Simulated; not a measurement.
# The tungsten atom (quintet): density functionals in def2-TZVPD

Aim: run the tungsten atom (quintet) with a set of functionals in one basis and compare levels, spin and time.

The runs use an electronic-structure code, Gaussian basis; def2-TZVPD, all electrons in the functionals, frozen cores in the correlation of double hybrids and RPA.

The runs, in order: SPW92, PBE, BLYP, revPBE, r2SCAN, B97M-V, PBE0, B3LYP, r2SCANh, r2SCAN0, BHLYP, CAM-B3LYP, wB97X-V, wB97M-V, HSE06, B2PLYP, PBE-QIDH.

## Step 1: The atom

A free atom, in its lowest state of this spin that the program finds. No spin-orbit coupling is included. Elements past krypton take def2 core potentials.

1 atom, charge 0, spin multiplicity 5.

No dispersion term is added; B97M-V, wB97X-V, wB97M-V hold VV10 nonlocal correlation. B3LYP takes the VWN-RPA correlation. HSE06 is the plane-wave form.

## Step 2: SPW92 (unrestricted)

Contents of in.yaml:

```yaml
crystal:
  periodic: [false, false, false]
  atoms:
    - {symbol: W, position_ang: [0.000000, 0.000000, 0.000000]}
basis:
  gaussian: {orbitals: def2-TZVPD}
magnetization: {spin_polarized: true, initial_magnetization: 4}
hamiltonian: {xc: {name: SPW92}}
```

The run is started by

```
$ dft run in.yaml --threads 1 --pin off --events-out ev --progress --plain --max-ram 2393MiB
```

What it wrote:

```text
Functional definition: SPW92
  name "SPW92"
  cite "Dirac, Proc. Camb. Phil. Soc. 26, 376 (1930) doi:10.1017/S0305004100016108"
  cite "Slater, Phys. Rev. 81, 385 (1951) doi:10.1103/PhysRev.81.385"
  cite "Perdew & Wang, Phys. Rev. B 45, 13244 (1992) doi:10.1103/PhysRevB.45.13244"
  exchange = slater_x
  correlation = pw_c
359 factors; their error is unknown
mean field evaluation 1: about -1816.5774 eV, gradient 6.6e0 eV
mean field evaluation 2: about -1816.3393 eV, gradient 8.3e0 eV
mean field evaluation 4: about -1816.6461 eV, gradient 4.1e0 eV
mean field evaluation 8: about -1816.7421 eV, gradient 3.0e0 eV
mean field evaluation 16: about -1816.8950 eV, gradient 3.2e-4 eV
mean field evaluation 32: about -1816.8417 eV, gradient 7.1e-2 eV
mean field evaluation 64: about -1816.8950 eV, gradient 6.1e-6 eV
mean field evaluation 96: about -1816.8283 eV, gradient 5.7e-1 eV
mean field evaluation 128: about -1815.8872 eV, gradient 2.3e0 eV
mean field -1816.89503512 eV, -66.7696610050 hartree, gradient 3.4e-6 eV, S^2 6.165683; 10 other end points of the search recorded, 0 dependent functions left out
reference -1816.89505795 eV, -66.7696618440 hartree; 9, 5 occupied and 34, 38 virtual orbitals, 359 factors
Total energy: -1816.89505795 eV, -66.7696618440 hartree
```

Wall time 1.7 s (1 thread of Intel Xeon 6975P-C, shared host).

From the report: ⟨S²⟩ of the determinant 6.166 (pure quintet: 6.00).

## Step 3: PBE (unrestricted)

in.yaml, as its differences from that of step 2:

```diff
@@ -7,2 +7,3 @@
 magnetization: {spin_polarized: true, initial_magnetization: 4}
-hamiltonian: {xc: {name: SPW92}}
+hamiltonian: {xc: {name: PBE}}
+output: {orbitals: {seedname: orbitals}}
```

The command is unchanged.

What it wrote, cut to the lines that bear on the results:

```text
Functional definition: PBE
  name "PBE"
  cite "Perdew, Burke & Ernzerhof, Phys. Rev. Lett. 77, 3865 (1996) doi:10.1103/PhysRevLett.77.3865"
  parent pbe
[...]
359 factors; their error is unknown
[...]
mean field -1821.79062863 eV, -66.9495707482 hartree, gradient 3.7e-6 eV, S^2 6.424791; 27 other end points of the search recorded, 0 dependent functions left out
reference -1821.79065316 eV, -66.9495716496 hartree; 9, 5 occupied and 34, 38 virtual orbitals, 359 factors
Total energy: -1821.79065316 eV, -66.9495716496 hartree
```

It took 10 s on 1 thread of Intel Xeon 6975P-C, shared host.

From the report: ⟨S²⟩ of the determinant 6.425 (pure quintet: 6.00).

## Step 4: BLYP (unrestricted)

in.yaml, as its differences from that of step 3:

```diff
@@ -7,3 +7,2 @@
 magnetization: {spin_polarized: true, initial_magnetization: 4}
-hamiltonian: {xc: {name: PBE}}
-output: {orbitals: {seedname: orbitals}}
+hamiltonian: {xc: {name: BLYP}}
```

The command is unchanged.

What it wrote, cut to the lines that bear on the results:

```text
Functional definition: BLYP
  name "BLYP"
  cite "Becke, Phys. Rev. A 38, 3098 (1988) doi:10.1103/PhysRevA.38.3098"
  cite "Lee, Yang & Parr, Phys. Rev. B 37, 785 (1988) doi:10.1103/PhysRevB.37.785"
[...]
359 factors; their error is unknown
[...]
mean field -1820.59566215 eV, -66.9056565400 hartree, gradient 7.6e-6 eV, S^2 6.209974; 18 other end points of the search recorded, 0 dependent functions left out
reference -1820.59584997 eV, -66.9056634423 hartree; 9, 5 occupied and 34, 38 virtual orbitals, 359 factors
Total energy: -1820.59584997 eV, -66.9056634423 hartree
```

Wall time 6.5 s (1 thread of Intel Xeon 6975P-C, shared host).

From the report: ⟨S²⟩ of the determinant 6.210 (pure quintet: 6.00).

## Step 5: revPBE (unrestricted)

in.yaml, as its differences from that of step 4:

```diff
@@ -7,2 +7,2 @@
 magnetization: {spin_polarized: true, initial_magnetization: 4}
-hamiltonian: {xc: {name: BLYP}}
+hamiltonian: {xc: {name: revPBE}}
```

Same command.

What it wrote, cut to the lines that bear on the results:

```text
Functional definition: revPBE
  name "revPBE"
  cite "Zhang & Yang, Phys. Rev. Lett. 80, 890 (1998) doi:10.1103/PhysRevLett.80.890"
  cite "Perdew, Burke & Ernzerhof, Phys. Rev. Lett. 77, 3865 (1996) doi:10.1103/PhysRevLett.77.3865"
[...]
359 factors; their error is unknown
[...]
mean field -1822.96000433 eV, -66.9925445124 hartree, gradient 1.3e-5 eV, S^2 6.497873; 11 other end points of the search recorded, 0 dependent functions left out
reference -1822.96003500 eV, -66.9925456397 hartree; 9, 5 occupied and 34, 38 virtual orbitals, 359 factors
Total energy: -1822.96003500 eV, -66.9925456397 hartree
```

It took 5.5 s on 1 thread of Intel Xeon 6975P-C, shared host.

From the report: ⟨S²⟩ of the determinant 6.498 (pure quintet: 6.00).

## Step 6: r2SCAN (unrestricted)

in.yaml, as its differences from that of step 5:

```diff
@@ -7,2 +7,2 @@
 magnetization: {spin_polarized: true, initial_magnetization: 4}
-hamiltonian: {xc: {name: revPBE}}
+hamiltonian: {xc: {name: r2SCAN}}
```

Same command.

What it wrote, cut to the lines that bear on the results:

```text
Functional definition: r2SCAN
  name "r2SCAN"
  cite "Furness, Kaplan, Ning, Perdew & Sun, J. Phys. Chem. Lett. 11, 8208 (2020) doi:10.1021/acs.jpclett.0c02405"
  cite "Furness, Kaplan, Ning, Perdew & Sun, J. Phys. Chem. Lett. 11, 9248 (2020) doi:10.1021/acs.jpclett.0c03077"
  parent r2scan
[...]
359 factors; their error is unknown
[...]
mean field -1822.00825087 eV, -66.9575682179 hartree, gradient 1.0e-5 eV, S^2 6.622776; 7 other end points of the search recorded, 0 dependent functions left out
reference -1822.00826598 eV, -66.9575687731 hartree; 9, 5 occupied and 34, 38 virtual orbitals, 359 factors
Total energy: -1822.00826598 eV, -66.9575687731 hartree
```

It took 9.5 s on 1 thread of Intel Xeon 6975P-C, shared host.

From the report: ⟨S²⟩ of the determinant 6.623 (pure quintet: 6.00). The determinant is far from a pure spin state, so its energy mixes those of several spin states (harmless only where they are near-degenerate, as at dissociation).

## Step 7: B97M-V (unrestricted)

in.yaml, as its differences from that of step 6:

```diff
@@ -7,2 +7,2 @@
 magnetization: {spin_polarized: true, initial_magnetization: 4}
-hamiltonian: {xc: {name: r2SCAN}}
+hamiltonian: {xc: {name: B97M-V}}
```

Same command.

What it wrote, cut to the lines that bear on the results:

```text
Functional definition: B97M-V
  name "B97M-V"
  cite "Mardirossian & Head-Gordon, J. Chem. Phys. 142, 074111 (2015) doi:10.1063/1.4907719"
  cite "Becke, J. Chem. Phys. 107, 8554 (1997) doi:10.1063/1.475007"
  cite "Vydrov & Van Voorhis, J. Chem. Phys. 133, 244103 (2010) doi:10.1063/1.3521275"
  # Of w^i u^j: cxij and so on, Table III.
[...]
  gx(w, u) = cx00 + cx01*u + cx02*u^2 + (cx10 + cx11*u)*w
  gss(w, u) = css00 + css02*u^2 + css10*w + (css32*w^3 + css42*w^4)*u^2
  gos(w, u) = cos00 + cos01*u + cos03*u^3 + cos10*w + cos32*w^3*u^2
[...]
      + integral(e_c_pw_mod_opposite_spin*gos(b97_w_opposite, b97_u_opposite)) + vv10(b, c)
359 factors; their error is unknown
[...]
mean field -1820.82164118 eV, -66.9139611162 hartree, gradient 1.8e-5 eV, S^2 6.174813; 11 other end points of the search recorded, 0 dependent functions left out
reference -1820.82167689 eV, -66.9139624283 hartree; 9, 5 occupied and 34, 38 virtual orbitals, 359 factors
Total energy: -1820.82167689 eV, -66.9139624283 hartree
```

Wall time 17 s (1 thread of Intel Xeon 6975P-C, shared host).

From the report: ⟨S²⟩ of the determinant 6.175 (pure quintet: 6.00).

## Step 8: PBE0 (unrestricted)

in.yaml, as its differences from that of step 7:

```diff
@@ -7,2 +7,3 @@
 magnetization: {spin_polarized: true, initial_magnetization: 4}
-hamiltonian: {xc: {name: B97M-V}}
+hamiltonian: {xc: {name: PBE0}}
+output: {orbitals: {seedname: orbitals}}
```

The command is unchanged.

What it wrote, cut to the lines that bear on the results:

```text
Functional definition: PBE0
  name "PBE0"
  cite "Adamo & Barone, J. Chem. Phys. 110, 6158 (1999) doi:10.1063/1.478522"
  cite "Perdew, Burke & Ernzerhof, Phys. Rev. Lett. 77, 3865 (1996) doi:10.1103/PhysRevLett.77.3865"
  parent pbe
[...]
416 factors; their error is unknown
[...]
mean field -1820.71388025 eV, -66.9100009751 hartree, gradient 1.2e-5 eV, S^2 6.391456; 18 other end points of the search recorded, 0 dependent functions left out
reference -1820.71389840 eV, -66.9100016421 hartree; 9, 5 occupied and 34, 38 virtual orbitals, 416 factors
Total energy: -1820.71389840 eV, -66.9100016421 hartree
```

Run time: 4.6 s. Hardware: 1 thread of Intel Xeon 6975P-C, shared host.

From the report: ⟨S²⟩ of the determinant 6.391 (pure quintet: 6.00).

## Step 9: B3LYP (unrestricted)

in.yaml, as its differences from that of step 8:

```diff
@@ -7,3 +7,2 @@
 magnetization: {spin_polarized: true, initial_magnetization: 4}
-hamiltonian: {xc: {name: PBE0}}
-output: {orbitals: {seedname: orbitals}}
+hamiltonian: {xc: {name: B3LYP}}
```

Launched as before.

What it wrote, cut to the lines that bear on the results:

```text
Functional definition: B3LYP
  name "B3LYP"
  cite "Stephens, Devlin, Chabalowski & Frisch, J. Phys. Chem. 98, 11623 (1994) doi:10.1021/j100096a001"
  cite "Becke, Phys. Rev. A 38, 3098 (1988) doi:10.1103/PhysRevA.38.3098"
  cite "Lee, Yang & Parr, Phys. Rev. B 37, 785 (1988) doi:10.1103/PhysRevB.37.785"
  cite "Vosko, Wilk & Nusair, Can. J. Phys. 58, 1200 (1980) doi:10.1139/p80-159"
[...]
406 factors; their error is unknown
[...]
mean field -1821.68534501 eV, -66.9457016464 hartree, gradient 2.0e-6 eV, S^2 6.178136; 10 other end points of the search recorded, 0 dependent functions left out
reference -1821.68548573 eV, -66.9457068180 hartree; 9, 5 occupied and 34, 38 virtual orbitals, 406 factors
Total energy: -1821.68548573 eV, -66.9457068180 hartree
```

It took 3.6 s on 1 thread of Intel Xeon 6975P-C, shared host.

From the report: ⟨S²⟩ of the determinant 6.178 (pure quintet: 6.00).

## Step 10: r2SCANh (unrestricted)

in.yaml, as its differences from that of step 9:

```diff
@@ -7,2 +7,2 @@
 magnetization: {spin_polarized: true, initial_magnetization: 4}
-hamiltonian: {xc: {name: B3LYP}}
+hamiltonian: {xc: {name: r2SCANh}}
```

Same command.

What it wrote, cut to the lines that bear on the results:

```text
Functional definition: r2SCANh
  name "r2SCANh"
  cite "Bursch, Neugebauer, Ehlert & Grimme, J. Chem. Phys. 156, 134105 (2022) doi:10.1063/5.0086040"
  cite "Furness, Kaplan, Ning, Perdew & Sun, J. Phys. Chem. Lett. 11, 8208 (2020) doi:10.1021/acs.jpclett.0c02405"
  cite "Furness, Kaplan, Ning, Perdew & Sun, J. Phys. Chem. Lett. 11, 9248 (2020) doi:10.1021/acs.jpclett.0c03077"
  parent r2scan
[...]
359 factors; their error is unknown
[...]
mean field -1821.48742332 eV, -66.9384281586 hartree, gradient 1.7e-5 eV, S^2 6.597071; 9 other end points of the search recorded, 0 dependent functions left out
reference -1821.48743710 eV, -66.9384286650 hartree; 9, 5 occupied and 34, 38 virtual orbitals, 359 factors
Total energy: -1821.48743710 eV, -66.9384286650 hartree
```

Wall time 6.5 s (1 thread of Intel Xeon 6975P-C, shared host).

From the report: ⟨S²⟩ of the determinant 6.597 (pure quintet: 6.00). The determinant is far from a pure spin state, so its energy mixes those of several spin states (harmless only where they are near-degenerate, as at dissociation).

[end of part 1 of 2]
